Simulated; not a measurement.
# Os: response to strain

Os is deformed so: equal xy, yz and zx engineering shear strains of -2 %. What stress and forces result, by PAW and all-electron datasets made for the crystal?

Program: an electronic-structure code. Level of theory: DFT PBEsol, scalar-relativistic. These are calculated values, not measurements.

6 further runs of the same task are left out: 6 that didn't finish.

## (1) The system as given

The structure is hexagonal, space group P6_3/mmc (No. 194). Conventional cell: a = 2.734 Å, b = 2.734 Å, c = 4.320 Å, α = 90.00°, β = 90.00°, γ = 120.00°. Around Os (site symmetry -6m2) lie 12 Os at 2.68 to 2.73 Å.

As a file:

```cif
data_structure
_symmetry_space_group_name_H-M 'P6_3/mmc'
_symmetry_Int_Tables_number 194
_cell_length_a 2.7341
_cell_length_b 2.7341
_cell_length_c 4.3197
_cell_angle_alpha 90.000
_cell_angle_beta 90.000
_cell_angle_gamma 120.000
_cell_volume 27.96
loop_
_atom_site_label
_atom_site_type_symbol
_atom_site_symmetry_multiplicity
_atom_site_Wyckoff_symbol
_atom_site_fract_x
_atom_site_fract_y
_atom_site_fract_z
_atom_site_occupancy
Os1 Os 2 c 0.33333 0.66667 0.25000 1
```

The file gives the conventional cell by its symmetry; the runs use the cell typed in the input.

Atoms are numbered in the order of the input: Os1, Os2.

## (2) After the deformation

Space group P6_3/mmc before, P-1 after.

## (3) PAW on the default files

Contents of input.yaml:

```yaml
crystal:
  lattice:
    - [2.7340999755, -0.0273409998, -0.0273409998]
    - [-1.3907279882, 2.3814705352, -0.0100075005]
    - [-0.043197, -0.043197, 4.3197]
  atoms:
    - { symbol: Os, position: [0.3333333333, 0.6666666667, 0.25] }
    - { symbol: Os, position: [0.6666666667, 0.3333333333, 0.75] }
kpoints:
  mp_grid: { grid: [15, 15, 9] }
scf:
  occupations: { method: fermi_dirac, width: 0.05 }
hamiltonian:
  xc: pbesol
  pseudopotentials: { kind: paw }
output:
  forces: true
  stress: true
  eigenvalues: true
  efg: { contact_densities: true }
```

Launch:

```sh
$ dft run input.yaml --threads 1 --pin off --max-ram 3072MiB --backend cpu --events-out ev --progress --plain --runs-dir out
```

The log of the run, cut to the lines that bear on the results:

```text
Os: output.efg is read without spin–orbit coupling, which moves field gradients at and beside such atoms by some per cent and up to a factor of two; PAW files take it under magnetization.noncollinear and magnetization.spin_orbit
[...]
Pseudopotentials: kind: paw
Pseudopotential: Os, paw, valence charge 16, recommended cutoff 420 eV (normal)
Functional definition: PBEsol
[...]
Crystal: 2 atoms, lattice volume = 27.956 Å³
Basis set: ecut = 420 eV, 555 PW (Γ), exchange–correlation on 40×40×60 points (8 copies of the dense FFT grid, shifted against one another)
Bands: 20, of which v1, the nominal top of the filled ones, is band 16 counted from 1 (15 counted from 0)
Symmetry: 2 space group operations
Space group: P-1 (ITA 2), of the structure as read, at distance tolerance 3.0e-5 Å
k-points: 1013 of 2025
[...]
SCF iter   1: F=—  HF=-22502.099071 eV  |F-HF|=—  |Δ(HF+E_count)|=         —  Δρ=1.08e-2  dr2=1.49e-2  ethr=1.77e-3  ⟨swp⟩=4.8  Hψ=79294  notcnv=0
[...]
SCF iter   6: F=-22502.098326 eV  HF=-22502.098326 eV  |F-HF|=3.57e-8  |Δ(HF+E_count)|=   1.92e-9  Δρ=6.38e-6  dr2=3.94e-8  ethr=1.01e-10  ⟨swp⟩=2.3  Hψ=74353  notcnv=0
[...]
SCF converged after 6 iterations
Free energy (F): -22502.098326 eV
[...]
E sigma→0 (E₀):  -22502.094044 eV
Entropy (-TS):   -0.008565 eV (-4.283 meV/atom)
Fermi energy:    25.854043 eV
[...]
--- Forces (eV/Å), atoms counted from 1 ---
  atom   1  Os     0.08238195     0.00146406     0.01988666
  atom   2  Os    -0.08238195    -0.00146406    -0.01988666
[...]
--- Stress (GPa, compression-positive) ---
       -2.654776       5.609286       5.426500
        5.609286      -2.461275       5.417386
        5.426500       5.417386      -1.859999
  P = ⅓ Tr σ = -2.3253 GPa (-23.253 kbar)
--- PAW observables at the nuclei: V_zz in 10²¹ V/m², potentials from the cell's mean, atoms counted from 1 ---
  atom   1  Os V_zz =    -7.019981   η = 0.3960   by run symmetry: allowed
            electrostatic potential = -15470.018525 V   contact ρ = 10298590.301841 e/Å³
  atom   2  Os V_zz =    -7.019981   η = 0.3960   by run symmetry: allowed
            electrostatic potential = -15470.018525 V   contact ρ = 10298590.301841 e/Å³
--- Band table (eV; the first three rows and the last of 1013) ---
  k-point 0: bands = ["-60.7345", "-60.6167", "-20.7393", "-19.8068", "-19.7771", "-19.6284", "-19.6111", "-19.5429", "14.8710", "18.0351", "22.5759", "23.0186", "23.0201", "23.4439", "23.8337", "24.2523", "24.3948", "25.8647", "27.5001", "27.6165"]
[...]
```

It took 22 s on 1 thread of Arm Neoverse V2, shared host; peak memory 0.69 GiB.

Result: pressure -2.33 GPa; no gap; largest force 0.085 eV/Å; Vzz Os1 -7.02 (η = 0.40) (10²¹ V/m²).

## (4) Datasets made for this crystal

Changes to input.yaml since step 3:

```diff
@@ -14,3 +14,3 @@
   xc: pbesol
-  pseudopotentials: { kind: paw }
+  pseudopotentials: { kind: all_electron, datasets: crystal }
 output:
```

Launch:

```sh
$ dft run input.yaml --threads 1 --pin off --max-ram 3072MiB --backend cpu --events-out ev --progress --plain --runs-dir out
```

The log of the run, cut to the lines that bear on the results:

```text
[...]
band count auto-derived: 13 (N_el = 16.0; filled up to band 8; 12 by the electrons, moments and atoms)
Os: output.efg is read without spin–orbit coupling, which moves field gradients at and beside such atoms by some per cent and up to a factor of two; PAW files take it under magnetization.noncollinear and magnetization.spin_orbit
[...]
Pseudopotentials: kind: all_electron
Pseudopotential: Os, paw, valence charge 30, recommended cutoff 340 eV (normal), Koelling and Harmon's equation, gaussian nucleus
[... 1 set-up line as earlier in the session ...]
[...]
Crystal: 2 atoms, lattice volume = 27.956 Å³
Basis set: ecut = 340 eV, 391 PW (Γ), exchange–correlation on 36×36×54 points (8 copies of the dense FFT grid, shifted against one another)
Bands: 13, of which v1, the nominal top of the filled ones, is band 8 counted from 1 (7 counted from 0)
[... 1 set-up line as earlier in the session ...]
[...]
  atom   1  Os     0.08238776     0.00146465     0.01995626
  atom   2  Os    -0.08238776    -0.00146465    -0.01995626
[...]
--- Stress (GPa, compression-positive) ---
       -2.652812       5.605842       5.422975
        5.605842      -2.459692       5.413935
        5.422975       5.413935      -1.875121
  P = ⅓ Tr σ = -2.3292 GPa (-23.292 kbar)
  It holds what live shells' own plane waves past their cutoff add
--- PAW observables at the nuclei: V_zz in 10²¹ V/m², potentials from the cell's mean, atoms counted from 1 ---
  atom   1  Os V_zz =    -7.098193   η = 0.3945   by run symmetry: allowed
            electrostatic potential = -15467.104516 V   contact ρ = 10292936.624412 e/Å³
  atom   2  Os V_zz =    -7.098193   η = 0.3945   by run symmetry: allowed
            electrostatic potential = -15467.104516 V   contact ρ = 10292936.624412 e/Å³
--- Band table (eV; the first three rows and the last of 1013) ---
  k-point 0: bands = ["21.6006", "24.7595", "29.2989", "29.7416", "29.7438", "30.1667", "30.5564", "30.9750", "31.1177", "32.5879", "34.2215"]
[...]
```

Wall time 1.8 min (1 thread of Arm Neoverse V2, shared host); peak memory 1.6 GiB.

This run gives: pressure -2.33 GPa; no gap; largest force 0.085 eV/Å; Vzz Os1 -7.10 (η = 0.39) (10²¹ V/m²).

## (5) Side by side

Stress (GPa, compression positive):

```tsv
method	xx	yy	zz	yz	xz	xy
PAW	-2.65	-2.46	-1.86	5.42	5.43	5.61
crystal datasets	-2.65	-2.46	-1.88	5.41	5.42	5.61
```

Forces (eV/Å):

```tsv
atom	PAW x	PAW y	PAW z	crystal datasets x	crystal datasets y	crystal datasets z
Os1	0.082	0.001	0.020	0.082	0.001	0.020
Os2	-0.082	-0.001	-0.020	-0.082	-0.001	-0.020
```

```
          method  pressure (GPa)  largest force (eV/Å)  Vzz Os1 (10²¹ V/m²)  SCF cycles, all passes     time
             PAW           -2.33                 0.085                -7.02                       6     22 s
crystal datasets           -2.33                 0.085                -7.10                       9  1.8 min
```

## (6) Outcome

| quantity | value |
| --- | --- |
| pressure | PAW -2.33, crystal datasets -2.33 GPa |
| largest shear or deviatoric stress (PAW) | 5.61 GPa |

What this shows: The largest part of the stress beyond the pressure is 5.61 GPa in size, in the xy component; the atoms are carried along and not relaxed. No run of the undeformed cell stands beside it, so the pressure holds what the given cell had before the change. Spin-orbit coupling is left out, though the cell holds Os; in elements this heavy it can shift bands and gaps by tenths of an eV.
